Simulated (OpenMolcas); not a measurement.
# Fe³⁺ among point charges: CASSCF and CASPT2 levels and susceptibility

Aim: the splitting of the states of Fe³⁺ in the field of 4 point charges, its lowest levels with spin-orbit coupling and its magnetic susceptibility.

Method: state-averaged CASSCF and CASPT2, spin-orbit coupling by RASSI with atomic mean-field integrals. Code: OpenMolcas 26.06.

## Step 1: What is computed

```
Species                           : Fe³⁺ (iron, Z = 26, 23 electrons)
Basis                             : ANO-RCC-VDZP [5s4p2d1f], 34 functions
Scalar Hamiltonian                : DKH2, point nucleus
Inactive shells                   : 1s 2s 2p 3s 3p
Active space                      : 5 electrons in 5 orbitals (3d)
Some configurations of this space : 3d⁵
Orbitals                          : optimised for each spin and parity, averaged over all roots
```

The outer shells:

3d5
```
3d [↑ ][↑ ][↑ ][↑ ][↑ ]
```

The ion sits among 4 point charges of -2 e arranged as a square (D4h), 1.9 Å from the ion.

Each step is its own input file, run in one work folder so that later steps find the files of earlier ones. Labels, J, g values, rates, χT and fits are worked out afterwards by a script from the matrices that RASSI stores. The input lists half of the charges; inversion (Group=XYZ) makes the rest.

## Step 2: Basis and integrals

Contents of a.inp:

```
&GATEWAY
Coord
1

Fe 0.0 0.0 0.0
Basis=ANO-RCC-VDZP
Group=XYZ
NoMove
AngMom=0.0 0.0 0.0
AMFI
XField
2 Angstrom 0
1.900000 0.000000 0.000000 -2.000000
0.000000 1.900000 0.000000 -2.000000
&SEWARD
```

On the command line:

```
OMP_NUM_THREADS=1 MOLCAS_MEM=1689 MOLCAS_PROJECT=a pymolcas a.inp > a.log
```

Output:

```text
Basis set label: FE.ANO-RCC...5S4P2D1F.

      Electronic valence basis set:
      ------------------
      Associated Effective Charge  26.000000 au
      Associated Actual Charge     26.000000 au
      Nuclear Model: Point charge

      Shell  nPrim  nBasis  Cartesian Spherical Contaminant
         s      21       5        X
         p      15       4        X
         d      10       2                 X
         f       6       1                 X
                  Relativistic Douglas-Kroll-Hess integrals:
                    - DKH order of Hamiltonian: 2
                    - DKH order of Properties : 0
                  Atomic mean-field integrals
```

## Step 3: Reference wave functions, sextets of even parity, 1 root

Contents of a.inp:

```
&RASSCF
FileOrb=start.orb
Symmetry=1
Spin=6
nActEl=5 0 0
Inactive=3 6
Ras2=5 0
CIRoot=1 1 1
SDav=1
CIMx=300
Iter=120 100
PrWF=0.3
OrbListing=Nothing
MaxOrb=0
>>> COPY $Project.JobIph JOB001
```

start.orb holds the contracted functions of the basis, ordered by shell, or the orbitals of the step before.

Output, shortened:

```text
[...]
      Number of active orbitals                  5
[...]
      Spin quantum number                      2.5
[...]
      Active orbitals                            5   0
[...]
      Number of CSFs                             1
      Number of root(s) required                 1
[...]
      Convergence after  9 iterations
[...]
      Natural orbitals and occupation numbers for root  1
      sym 1:   1.000000   1.000000   1.000000   1.000000   1.000000
::    RASSCF root number  1 Total energy:  -1276.17497884
```

## Step 4: Reference wave functions, quartets of even parity, 24 roots

Contents of a.inp:

```
&RASSCF
FileOrb=start.orb
Symmetry=1
Spin=4
nActEl=5 0 0
Inactive=3 6
Ras2=5 0
CIRoot=24 24 1
SDav=24
CIMx=300
Iter=120 100
PrWF=0.3
OrbListing=Nothing
MaxOrb=0
>>> COPY $Project.JobIph JOB002
```

Output, shortened:

```text
[...]
      Number of active orbitals                  5
[...]
      Spin quantum number                      1.5
[...]
      Active orbitals                            5   0
[...]
      Number of CSFs                            24
      Number of root(s) required                24
[...]
      Convergence after  7 iterations
[...]
      Natural orbitals and occupation numbers for root  1
      sym 1:   1.699607   1.000000   1.000000   1.000000   0.300393
      Natural orbitals and occupation numbers for root  2
      sym 1:   0.947824   1.698038   1.016331   1.038155   0.299652
      Natural orbitals and occupation numbers for root  3
      sym 1:   1.698038   1.038155   0.299652   0.947824   1.016331
::    RASSCF root number  1 Total energy:  -1276.03064855
::    RASSCF root number  2 Total energy:  -1276.02648877
::    RASSCF root number  3 Total energy:  -1276.02648877
[...]
::    RASSCF root number 21 Total energy:  -1275.86800939
::    RASSCF root number 22 Total energy:  -1275.86486167
::    RASSCF root number 23 Total energy:  -1275.86486167
::    RASSCF root number 24 Total energy:  -1275.84974194
```

## Step 5: CASSCF: doublets of even parity, 75 roots

Contents of a.inp:

```
&RASSCF
FileOrb=start.orb
Symmetry=1
Spin=2
nActEl=5 0 0
Inactive=3 6
Ras2=5 0
CIRoot=75 75 1
SDav=75
CIMx=300
Iter=120 100
PrWF=0.3
OrbListing=Nothing
MaxOrb=0
>>> COPY $Project.JobIph JOB003
```

On the command line:

```
OMP_NUM_THREADS=1 MOLCAS_MEM=1689 MOLCAS_PROJECT=a pymolcas a.inp > a.log
```

Output, shortened:

```text
[...]
      Number of active orbitals                  5
[...]
      Spin quantum number                      0.5
[...]
      Active orbitals                            5   0
[...]
      Number of CSFs                            75
      Number of root(s) required                75
[...]
      Convergence after  7 iterations
[...]
      Natural orbitals and occupation numbers for root  1
      sym 1:   1.541318   1.052581   0.354653   1.078502   0.972946
      Natural orbitals and occupation numbers for root  2
      sym 1:   1.078502   1.541318   0.354653   1.052581   0.972946
      Natural orbitals and occupation numbers for root  3
      sym 1:   1.365173   1.365173   0.360098   1.101250   0.808307
::    RASSCF root number  1 Total energy:  -1275.95038285
::    RASSCF root number  2 Total energy:  -1275.95038285
::    RASSCF root number  3 Total energy:  -1275.95014472
[...]
::    RASSCF root number 27 Total energy:  -1275.90609467
::    RASSCF root number 28 Total energy:  -1275.90109981
::    RASSCF root number 29 Total energy:  -1275.90109981
::    RASSCF root number 30 Total energy:  -1275.89375968
```

## Step 6: State interaction with spin-orbit coupling

Contents of a.inp:

```
&RASSI
NrOfJobIphs=3 1 24 75
1
1 2 3 4 5 6 7 8 9 10 11 12 13 14 15 16 17 18 19 20 21 22 23 24
1 2 3 4 5 6 7 8 9 10 11 12 13 14 15 16 17 18 19 20 21 22 23 24 25 26 27
28 29 30 31 32 33 34 35 36 37 38 39 40 41 42 43 44 45 46 47 48 49 50 51
52 53 54 55 56 57 58 59 60 61 62 63 64 65 66 67 68 69 70 71 72 73 74 75
IphNames
JOB001
JOB002
JOB003
EJob
SpinOrbit
DIPRint=1.0
SOCoupling=1000.0
Subsets=2
Property=9
'ANGMOM' 1 'ANGMOM' 2 'ANGMOM' 3 'MLTPL  1' 1 'MLTPL  1' 2 'MLTPL  1' 3
'AMFI' 1 'AMFI' 2 'AMFI' 3
SOProperty=3
'ANGMOM' 1 'ANGMOM' 2 'ANGMOM' 3
```

On the command line:

```
OMP_NUM_THREADS=1 MOLCAS_MEM=1689 MOLCAS_PROJECT=a pymolcas a.inp > a.log
```

Output:

```text
SPIN-FREE ENERGIES:
  (Shifted by EMIN (a.u.) =      -1276.1749788366)

 SF State       Relative EMIN(au)   Rel lowest level(eV)    D:o, cm**(-1)      L_eff

     1             0.0000000000        0.0000000000              0.0000         0.0
     2             0.1443302916        3.9274273105          31676.8375         3.6
     3             0.1484900645        4.0406204982          32589.8022         3.6
     4             0.1484900645        4.0406204982          32589.8022         3.6
     5             0.1536377249        4.1806954752          33719.5830         3.7
     6             0.1611258594        4.3844579950          35363.0386         3.7
     7             0.1611258594        4.3844579950          35363.0386         3.7
     8             0.1643430260        4.4720015581          36069.1251         3.6
     9             0.1662525420        4.5239621335          36488.2154         4.0
    10             0.1697224143        4.6183821705          37249.7643         2.4
    11             0.1697224143        4.6183821705          37249.7643         2.4
    12             0.1721172483        4.6835489230          37775.3696         4.0
    13             0.1912912319        5.2052995966          41983.5726         2.7
    14             0.1939486540        5.2776117358          42566.8093         2.5
    15             0.2053110651        5.5867986924          45060.5703         1.8
    16             0.2126969587        5.7877790958          46681.5866         2.0
    26             0.2245959824        6.1115680263          49293.1204         5.7
    27             0.2245959824        6.1115680263          49293.1204         5.7
    28             0.2248341148        6.1180479381          49345.3845         5.8
    29             0.2249984290        6.1225191566          49381.4473         5.6
    17             0.2256803944        6.1410763798          49531.1214         1.9
    18             0.2256803944        6.1410763798          49531.1214         1.9
    30             0.2263129915        6.1582902234          49669.9604         5.7
    31             0.2300626236        6.2603229122          50492.9095         5.8
    32             0.2300626236        6.2603229122          50492.9095         5.8
    33             0.2310549822        6.2873263634          50710.7070         5.8
    34             0.2313078620        6.2942075734          50766.2077         5.8
    35             0.2343247242        6.3763005776          51428.3325         5.8
    36             0.2343247242        6.3763005776          51428.3325         5.8
    37             0.2371942618        6.4543846743          52058.1232         5.5
    38             0.2378329429        6.4717640699          52198.2975         5.8
    39             0.2500531181        6.8042919795          54880.3159         3.3
    40             0.2510597315        6.8316833243          55101.2420         3.6
    41             0.2514213306        6.8415229375          55180.6039         3.1
    42             0.2514213306        6.8415229375          55180.6039         3.1
    43             0.2525697621        6.8727733498          55432.6554         3.9
    44             0.2548934456        6.9360039991          55942.6450         3.7
    45             0.2548934456        6.9360039991          55942.6450         3.7
    46             0.2595834445        7.0636253706          56971.9808         3.8
    47             0.2603317969        7.0839890780          57136.2252         4.0
Eigenvalues of complex Hamiltonian:
   -----------------------------------
  (Shifted by EMIN (a.u.) =      -1276.1749788366)

 SO State       Relative EMIN(au)   Rel lowest level(eV)    D:o, cm**(-1)     J-value

     1            -0.0001346675        0.0000000000              0.0000         2.5
     2            -0.0001346675        0.0000000000              0.0000         2.5
     3            -0.0001331030        0.0000425720              0.3434         2.1
     4            -0.0001331030        0.0000425720              0.3434         2.1
     5            -0.0001299861        0.0001273882              1.0275         1.2
     6            -0.0001299861        0.0001273882              1.0275         1.2
     7             0.1437694523        3.9158305850          31583.3036         3.5
     8             0.1437694523        3.9158305850          31583.3036         3.5
     9             0.1437800222        3.9161182088          31585.6235         3.9
    10             0.1437800222        3.9161182088          31585.6235         3.9
    11             0.1481851477        4.0359877790          32552.4368         2.9
    12             0.1481851477        4.0359877790          32552.4368         2.9
    13             0.1483153720        4.0395313620          32581.0177         2.9
    14             0.1483153720        4.0395313620          32581.0177         2.9
    15             0.1485026208        4.0446266621          32622.1141         2.7
    16             0.1485026208        4.0446266621          32622.1141         2.7
    17             0.1485052053        4.0446969892          32622.6813         3.0
    18             0.1485052053        4.0446969892          32622.6813         3.0
    19             0.1534174344        4.1783655522          33700.7909         3.8
    20             0.1534174344        4.1783655522          33700.7909         3.8
    21             0.1536805198        4.1855244728          33758.5315         3.5
    22             0.1536805198        4.1855244728          33758.5315         3.5
    23             0.1599780874        4.3568900154          35140.6878         3.4
    24             0.1599780874        4.3568900154          35140.6878         3.4
    25             0.1606626206        4.3755171142          35290.9255         3.6
    26             0.1606626206        4.3755171142          35290.9255         3.6
    27             0.1613322551        4.3937387965          35437.8933         3.7
    28             0.1613322551        4.3937387965          35437.8933         3.7
    29             0.1620050791        4.4120472714          35585.5611         3.7
    30             0.1620050791        4.4120472714          35585.5611         3.7
    31             0.1641462392        4.4703112046          36055.4914         1.8
    32             0.1641462392        4.4703112046          36055.4914         1.8
    33             0.1642463160        4.4730344322          36077.4557         2.2
    34             0.1642463160        4.4730344322          36077.4557         2.2
    35             0.1660989580        4.5234473897          36484.0637         4.5
    36             0.1660989580        4.5234473897          36484.0637         4.5
    37             0.1661448120        4.5246951404          36494.1275         4.2
    38             0.1661448120        4.5246951404          36494.1275         4.2
    39             0.1681334556        4.5788088890          36930.5843         2.6
    40             0.1681334556        4.5788088890          36930.5843         2.6
    41             0.1689660596        4.6014651998          37113.3197         2.9
Weights of the five most important spin-orbit-free states for each spin-orbit state.

 SO State  Total energy (au)           Spin-free states, spin, and weights
 -------------------------------------------------------------------------------------------------------
    1        -0.000135       1 2.5  0.9993   15 1.5  0.0003    8 1.5  0.0001   11 1.5  0.0001   10 1.5  0.0001
    2        -0.000135       1 2.5  0.9993   15 1.5  0.0003    8 1.5  0.0001   10 1.5  0.0001   11 1.5  0.0001
    3        -0.000133       1 2.5  0.9993   15 1.5  0.0002   11 1.5  0.0001   10 1.5  0.0001    8 1.5  0.0001
    4        -0.000133       1 2.5  0.9993   15 1.5  0.0002   10 1.5  0.0001   11 1.5  0.0001    8 1.5  0.0001
    5        -0.000130       1 2.5  0.9993   11 1.5  0.0002   10 1.5  0.0002   17 1.5  0.0001   18 1.5  0.0001
    6        -0.000130       1 2.5  0.9993   11 1.5  0.0002   10 1.5  0.0002   17 1.5  0.0001   18 1.5  0.0001
    7         0.143769       2 1.5  0.9406    5 1.5  0.0225    4 1.5  0.0168    3 1.5  0.0168   10 1.5  0.0008
    8         0.143769       2 1.5  0.9406    5 1.5  0.0225    4 1.5  0.0168    3 1.5  0.0168   10 1.5  0.0008
    9         0.143780       2 1.5  0.9187    3 1.5  0.0382    4 1.5  0.0382    5 1.5  0.0025   11 1.5  0.0007
   10         0.143780       2 1.5  0.9187    3 1.5  0.0382    4 1.5  0.0382    5 1.5  0.0025   11 1.5  0.0007
   11         0.148185       3 1.5  0.4914    4 1.5  0.4914    2 1.5  0.0088    6 1.5  0.0024    7 1.5  0.0024
   12         0.148185       3 1.5  0.4914    4 1.5  0.4914    2 1.5  0.0088    6 1.5  0.0024    7 1.5  0.0024
```

Time for these steps: 36 s (1 thread, shared host).

Spin-free states, with their symmetry labels:

```csv
state,degeneracy,E (cm-1),free-ion L (%)
6A1,1,0,S (100)
4B1,1,31677,G (68)
4E,2,32590,G (75)
4B2,1,33720,G (80)
4E,2,35363,G (81)
4A2,1,36069,G (82)
4A1,1,36488,G (100)
4E,2,37250,P (43)
4A1,1,37775,G (100)
4B1,1,41984,D (70)
4B2,1,42567,D (78)
4A2,1,45061,P (82)
4A1,1,46682,D (100)
2E,2,49293,I (80)
2B2,1,49345,I (83)
2A1,1,49381,I (77)
4E,2,49531,D (44)
2A2,1,49670,I (74)
2E,2,50493,I (89)
2A1,1,50711,I (86)
2B1,1,50766,I (93)
2E,2,51428,I (87)
2B2,1,52058,I (81)
2B1,1,52198,I (91)
```

With spin-orbit coupling:

```json
{"E (cm-1)": "0.0", "Degeneracy": "2", "Label": "E1/2", "2S+1": "6", "g": "2.00 6.01 6.01"}
{"E (cm-1)": "0.3", "Degeneracy": "2", "Label": "E3/2", "2S+1": "6", "g": "0.01 0.01 6.01"}
{"E (cm-1)": "1.0", "Degeneracy": "2", "Label": "E3/2", "2S+1": "6", "g": "0.01 0.01 10.01"}
{"E (cm-1)": "31583", "Degeneracy": "2", "Label": "E1/2", "2S+1": "4", "g": "0.01 0.01 4.80"}
{"E (cm-1)": "31586", "Degeneracy": "2", "Label": "E3/2", "2S+1": "4", "g": "1.59 5.03 5.03"}
{"E (cm-1)": "32552", "Degeneracy": "2", "Label": "E3/2", "2S+1": "4", "g": "1.35 2.24 2.24"}
{"E (cm-1)": "32581", "Degeneracy": "2", "Label": "E1/2", "2S+1": "4", "g": "0.50 0.50 9.55"}
{"E (cm-1)": "32622", "Degeneracy": "2", "Label": "E3/2", "2S+1": "4", "g": "0.99 0.99 2.32"}
{"E (cm-1)": "32623", "Degeneracy": "2", "Label": "E1/2", "2S+1": "4", "g": "0.42 0.42 6.02"}
{"E (cm-1)": "33701", "Degeneracy": "2", "Label": "E3/2", "2S+1": "4", "g": "2.44 4.23 4.23"}
{"E (cm-1)": "33759", "Degeneracy": "2", "Label": "E1/2", "2S+1": "4", "g": "0.00 0.00 7.24"}
{"E (cm-1)": "35141", "Degeneracy": "2", "Label": "E1/2", "2S+1": "4", "g": "0.27 0.27 5.92"}
{"E (cm-1)": "35291", "Degeneracy": "2", "Label": "E1/2", "2S+1": "4", "g": "0.52 0.52 1.40"}
{"E (cm-1)": "35438", "Degeneracy": "2", "Label": "E3/2", "2S+1": "4", "g": "0.26 0.26 2.97"}
{"E (cm-1)": "35586", "Degeneracy": "2", "Label": "E3/2", "2S+1": "4", "g": "0.15 0.15 7.25"}
{"E (cm-1)": "36055", "Degeneracy": "2", "Label": "E3/2", "2S+1": "4", "g": "0.00 0.00 5.84"}
{"E (cm-1)": "36077", "Degeneracy": "2", "Label": "E1/2", "2S+1": "4", "g": "1.94 3.88 3.88"}
{"E (cm-1)": "36484", "Degeneracy": "2", "Label": "E1/2", "2S+1": "4", "g": "2.00 4.31 4.31"}
{"E (cm-1)": "36494", "Degeneracy": "2", "Label": "E3/2", "2S+1": "4", "g": "0.00 0.00 6.02"}
{"E (cm-1)": "36931", "Degeneracy": "2", "Label": "E1/2", "2S+1": "4", "g": "0.22 0.22 4.40"}
{"E (cm-1)": "37113", "Degeneracy": "2", "Label": "E1/2", "2S+1": "4", "g": "0.15 0.15 0.42"}
{"E (cm-1)": "37338", "Degeneracy": "2", "Label": "E3/2", "2S+1": "4", "g": "0.17 0.17 3.56"}
{"E (cm-1)": "37605", "Degeneracy": "2", "Label": "E3/2", "2S+1": "4", "g": "0.24 0.24 7.60"}
{"E (cm-1)": "37769", "Degeneracy": "2", "Label": "E3/2", "2S+1": "4", "g": "0.01 0.01 6.18"}
```

The table of states holds 24 of 76 computed; the rest, higher up, is left out. Principal g values are given for doublets only; a zero marks a field direction without first-order Zeeman splitting.

Powder χT (cm³ K/mol): 4.36 at 2 K, 4.38 at 5 K, 4.38 at 10 K, 4.39 at 20 K, 4.39 at 50 K, 4.39 at 100 K, 4.39 at 150 K, 4.39 at 200 K, 4.39 at 250 K, 4.39 at 300 K.

(Part 1 of 2 ends here.)

Of two timed runs behind this, the shorter needed 6.4 s of wall time and the longer 36 s, on one thread (processor not recorded).
